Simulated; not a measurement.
# Rb: single points about a listed cell, part 2 of 2

Aim: see how energy, forces, stress and gap of Rb answer to further strains and shifts, swapped elements, distortions that keep the symmetry, other functionals. Nothing is relaxed unless a step says so.

DFT PBEsol, scalar-relativistic, plane waves, PAW. The steps go on from the part before.

**6. Substitution of an element, cell strained: Rb → K, first probe**

The change: K takes all sites of Rb, and lengths are scaled by 0.954 as a first guess of the size; strain xx, yy, zz, yz, xz, xy = -0.8, -0.8, -2.3, +0.0, +0.0, +0.0 %.

input.yaml

```yaml
crystal:
  lattice:
    - [4.8150335402, 0.0, 0.0]
    - [-2.4075167701, 4.1699413658, 0.0]
    - [0.0, 0.0, 7.8680646529]
  atoms:
    - { symbol: K, position: [0.33333333, 0.66666667, 0.25] }
    - { symbol: K, position: [0.66666667, 0.33333333, 0.75] }
basis:
  ecutwfc: 420
kpoints:
  mp_grid: { grid: [6, 6, 2] }
hamiltonian:
  xc: pbesol
scf:
  occupations: { method: gaussian, width: 0.1 }
output:
  forces: true
  stress: true
  eigenvalues: true
```

Started as:

```
> dft run input.yaml --threads 1 --pin off --max-ram 1331MiB --backend cpu --events-out ev --progress --plain --runs-dir out
```

Output, shortened:

```text
[...]
SCF converged after 6 iterations
Free energy (F): -3032.079250 eV
[...]
E sigma→0 (E₀):  -3032.076415 eV
Entropy (-TS):   -0.005670 eV (-2.835 meV/atom)
Fermi energy:    1.592266 eV
[...]
--- Forces (eV/Å), atoms counted from 1 ---
  atom   1  K      0.00000000     0.00000000     0.00000000
  atom   2  K      0.00000000    -0.00000000     0.00000000
[...]
--- Stress (GPa, compression-positive) ---
       -0.203893      -0.000000       0.000000
        0.000000      -0.203893       0.000000
        0.000000       0.000000      -0.601007
  P = ⅓ Tr σ = -0.3363 GPa (-3.363 kbar)
--- Band table (eV; the first three rows and the last of 14) ---
  k-point 0: bands = ["-30.5969", "-30.5943", "-14.1655", "-14.1221", "-14.1221", "-14.1148", "-14.1148", "-14.1137", "-0.6210", "1.7531", "1.9581", "5.4500", "5.4500"]
[...]
```

It took 3.9 s on 1 thread of an x86-64 CPU, shared host; peak memory 0.36 GiB.

**7. Substitution of an element, cell strained: Rb → K**

input.yaml: that of step 6 with these lines changed.

```diff
@@ -11,3 +11,3 @@
 kpoints:
-  mp_grid: { grid: [6, 6, 2] }
+  mp_grid: { grid: [12, 12, 6] }
 hamiltonian:
```

Started as:

```
> dft run input.yaml --threads 1 --pin off --max-ram 1331MiB --backend cpu --events-out ev --progress --plain --runs-dir out
```

Output, shortened:

```text
Warning: RAYON_NUM_THREADS=1 ignored (pool sized by the plan → 1); use --threads N
[...]
[... 1 set-up line as earlier in the session ...]
Pseudopotential: K, paw, valence charge 9, recommended cutoff 420 eV (normal), K.paw
[... 1 set-up line as earlier in the session ...]
[...]
Crystal: 2 atoms, lattice volume = 157.978 Å³
Basis set: ecut = 420 eV, 3039 PW (Γ), exchange–correlation on 72×72×108 points (8 copies of the dense FFT grid, shifted against one another)
Bands: 13, of which v1, the nominal top of the filled ones, is band 9 counted from 1 (8 counted from 0)
[... 1 set-up line as earlier in the session ...]
Space group: P63/mmc (ITA 194), of the structure as read, at distance tolerance 5.4e-5 Å
k-points: 76 of 864
[...]
SCF iter   1: F=—  HF=-3032.045467 eV  |F-HF|=—  |Δ(HF+E_count)|=         —  Δρ=1.13e-3  dr2=1.14e-3  ethr=1.77e-3  ⟨swp⟩=6.4  Hψ=6611  notcnv=0
[...]
SCF iter   6: F=-3032.044790 eV  HF=-3032.044790 eV  |F-HF|=7.89e-10  |Δ(HF+E_count)|=   3.76e-8  Δρ=1.56e-6  dr2=7.08e-9  ethr=5.56e-10  ⟨swp⟩=6.3  Hψ=5234  notcnv=0
[...]
SCF converged after 6 iterations
Free energy (F): -3032.044790 eV
[...]
E sigma→0 (E₀):  -3032.040894 eV
Entropy (-TS):   -0.007792 eV (-3.896 meV/atom)
Fermi energy:    1.418544 eV
[...]
--- Forces (eV/Å), atoms counted from 1 ---
  atom   1  K     -0.00000000     0.00000000     0.00000000
  atom   2  K      0.00000000    -0.00000000     0.00000000
[...]
--- Stress (GPa, compression-positive) ---
       -0.316906       0.000000       0.000000
        0.000000      -0.316906       0.000000
        0.000000       0.000000      -0.321167
  P = ⅓ Tr σ = -0.3183 GPa (-3.183 kbar)
--- Band table (eV; the first three rows and the last of 76) ---
  k-point 0: bands = ["-30.5990", "-30.5963", "-14.1680", "-14.1239", "-14.1239", "-14.1166", "-14.1166", "-14.1162", "-0.6213", "1.7522", "1.9583", "5.4489", "5.4489"]
[...]
```

Wall time 12 s (1 thread of an x86-64 CPU, shared host); peak memory 0.46 GiB.

**8. A distortion that keeps the symmetry**

Against the listed cell: strain xx, yy, zz, yz, xz, xy = +0.2, +0.2, -2.8, +0.0, +0.0, +0.0 %.

input.yaml

```yaml
crystal:
  lattice:
    - [5.0998080879, 0.0, 0.0]
    - [-2.549904044, 4.4165633585, 0.0]
    - [0.0, 0.0, 8.2080441328]
  atoms:
    - { symbol: Rb, position: [0.33333333, 0.66666667, 0.25] }
    - { symbol: Rb, position: [0.66666667, 0.33333333, 0.75] }
basis:
  ecutwfc: 420
kpoints:
  mp_grid: { grid: [9, 9, 6] }
hamiltonian:
  xc: pbesol
scf:
  occupations: { method: gaussian, width: 0.1 }
output:
  forces: true
  stress: true
  eigenvalues: true
```

Started as:

```
> dft run input.yaml --threads 1 --pin off --max-ram 1331MiB --backend cpu --events-out ev --progress --plain --runs-dir out
```

Output, shortened:

```text
Warning: RAYON_NUM_THREADS=1 ignored (pool sized by the plan → 1); use --threads N
[...]
[... 3 set-up lines as earlier in the session ...]
[...]
Crystal: 2 atoms, lattice volume = 184.875 Å³
Basis set: ecut = 420 eV, 3633 PW (Γ), exchange–correlation on 72×72×120 points (8 copies of the dense FFT grid, shifted against one another)
Bands: 13, of which v1, the nominal top of the filled ones, is band 9 counted from 1 (8 counted from 0)
[... 1 set-up line as earlier in the session ...]
Space group: P63/mmc (ITA 194), of the structure as read, at distance tolerance 5.7e-5 Å
k-points: 48 of 486
[...]
SCF iter   1: F=—  HF=-6433.981991 eV  |F-HF|=—  |Δ(HF+E_count)|=         —  Δρ=6.24e-4  dr2=4.60e-4  ethr=1.77e-3  ⟨swp⟩=7.3  Hψ=4119  notcnv=0
[...]
SCF iter   6: F=-6433.982810 eV  HF=-6433.982810 eV  |F-HF|=6.33e-9  |Δ(HF+E_count)|=   1.60e-7  Δρ=1.98e-6  dr2=1.38e-8  ethr=5.56e-10  ⟨swp⟩=7.1  Hψ=3721  notcnv=0
[...]
SCF converged after 6 iterations
Free energy (F): -6433.982810 eV
[...]
E sigma→0 (E₀):  -6433.977307 eV
Entropy (-TS):   -0.011006 eV (-5.503 meV/atom)
Fermi energy:    1.825799 eV
[...]
--- Forces (eV/Å), atoms counted from 1 ---
  atom   1  Rb     0.00000000     0.00000000     0.00000000
  atom   2  Rb    -0.00000000    -0.00000000    -0.00000000
[...]
--- Stress (GPa, compression-positive) ---
       -0.206145      -0.000000       0.000000
       -0.000000      -0.206145      -0.000000
        0.000000      -0.000000      -0.095482
  P = ⅓ Tr σ = -0.1693 GPa (-1.693 kbar)
--- Band table (eV; the first three rows and the last of 48) ---
  k-point 0: bands = ["-27.0466", "-27.0428", "-11.1859", "-11.1077", "-11.1077", "-11.0942", "-11.0942", "-11.0925", "-0.1429", "1.9808", "2.5012", "5.2484", "5.2484"]
[...]
```

It took 9.6 s on 1 thread of an x86-64 CPU, shared host; peak memory 0.44 GiB.

**9. A change within the space group**

The change: strain xx, yy, zz, yz, xz, xy = -3.0, -3.0, -1.5, +0.0, +0.0, +0.0 %.

input.yaml: that of step 8 with these lines changed.

```diff
@@ -2,5 +2,5 @@
   lattice:
-    - [5.0998080879, 0.0, 0.0]
-    - [-2.549904044, 4.4165633585, 0.0]
-    - [0.0, 0.0, 8.2080441328]
+    - [4.9338816584, 0.0, 0.0]
+    - [-2.4669408292, 4.2728668554, 0.0]
+    - [0.0, 0.0, 8.3126412312]
   atoms:
@@ -20 +20,2 @@
   eigenvalues: true
+  populations: true
```

Started as:

```
> dft run input.yaml --threads 1 --pin off --max-ram 1331MiB --backend cpu --events-out ev --progress --plain --runs-dir out
```

Output, shortened:

```text
Warning: RAYON_NUM_THREADS=1 ignored (pool sized by the plan → 1); use --threads N
[...]
[... 3 set-up lines as earlier in the session ...]
[...]
Crystal: 2 atoms, lattice volume = 175.246 Å³
Basis set: ecut = 420 eV, 3405 PW (Γ), exchange–correlation on 72×72×120 points (8 copies of the dense FFT grid, shifted against one another)
Bands: 13, of which v1, the nominal top of the filled ones, is band 9 counted from 1 (8 counted from 0)
[... 1 set-up line as earlier in the session ...]
Space group: P63/mmc (ITA 194), of the structure as read, at distance tolerance 5.6e-5 Å
k-points: 48 of 486
[...]
SCF iter   1: F=—  HF=-6433.989769 eV  |F-HF|=—  |Δ(HF+E_count)|=         —  Δρ=6.18e-4  dr2=4.18e-4  ethr=1.77e-3  ⟨swp⟩=7.3  Hψ=4159  notcnv=0
[...]
SCF iter   6: F=-6433.990340 eV  HF=-6433.990340 eV  |F-HF|=5.22e-9  |Δ(HF+E_count)|=   1.16e-7  Δρ=2.61e-6  dr2=6.41e-9  ethr=5.56e-10  ⟨swp⟩=6.8  Hψ=3606  notcnv=0
[...]
SCF converged after 6 iterations
Free energy (F): -6433.990340 eV
[...]
E sigma→0 (E₀):  -6433.985440 eV
Entropy (-TS):   -0.009799 eV (-4.900 meV/atom)
Fermi energy:    2.044007 eV
[...]
--- Forces (eV/Å), atoms counted from 1 ---
  atom   1  Rb     0.00000000     0.00000000     0.00000000
  atom   2  Rb    -0.00000000    -0.00000000    -0.00000000
[...]
--- Stress (GPa, compression-positive) ---
       -0.015752      -0.000000       0.000000
       -0.000000      -0.015752       0.000000
        0.000000       0.000000      -0.073635
  P = ⅓ Tr σ = -0.0350 GPa (-0.350 kbar)
--- Band table (eV; the first three rows and the last of 48) ---
  k-point 0: bands = ["-26.7962", "-26.7923", "-10.9404", "-10.8493", "-10.8493", "-10.8401", "-10.8369", "-10.8369", "0.0065", "2.0739", "2.6242", "5.4768", "5.5989"]
[...]
--- Löwdin populations: 2 sites ---
  site symbol       q [e]
     0     Rb      8.9731
     1     Rb      8.9731
  spilling = 0.002990 (of n_electrons = 18.000000)
```

It took 12 s on 1 thread of an x86-64 CPU, shared host; peak memory 0.43 GiB.

Per atom:

| atom | Löwdin electrons |
| --- | --- |
| Rb1 | 8.97 |
| Rb2 | 8.97 |

**10. Summary of results**

This closing draws on all 2 parts.

```
step                                               case  energy (meV/atom)  pressure (GPa)  largest force (eV/Å)  gap on the mesh (eV)
   2    another functional, on a distorted cell: r2SCAN                n/a            -0.1                  0.00                  0.00
   3                         a change within a subgroup               +0.0            -0.3                  0.03                  0.00
   5        one element swapped, cell strained: Rb → Li                n/a            -3.0                  0.00                  0.00
   7  substitution of an element, cell strained: Rb → K                n/a            -0.3                  0.00                  0.00
   8               a distortion that keeps the symmetry             -13.5*            -0.2                  0.00                  0.00
   9                    a change within the space group             -17.6*             0.0                  0.00                  0.00
```

Energies are counted from step 3, with the smearing taken to zero; a star marks another k mesh, which can shift energies by itself, so starred rows don't rank against the others. Other atoms or functionals have another zero of energy (n/a). A gap of 0.00 means none on the mesh at this level.

The distorted cells of the listed formula and level show no gap on the mesh.
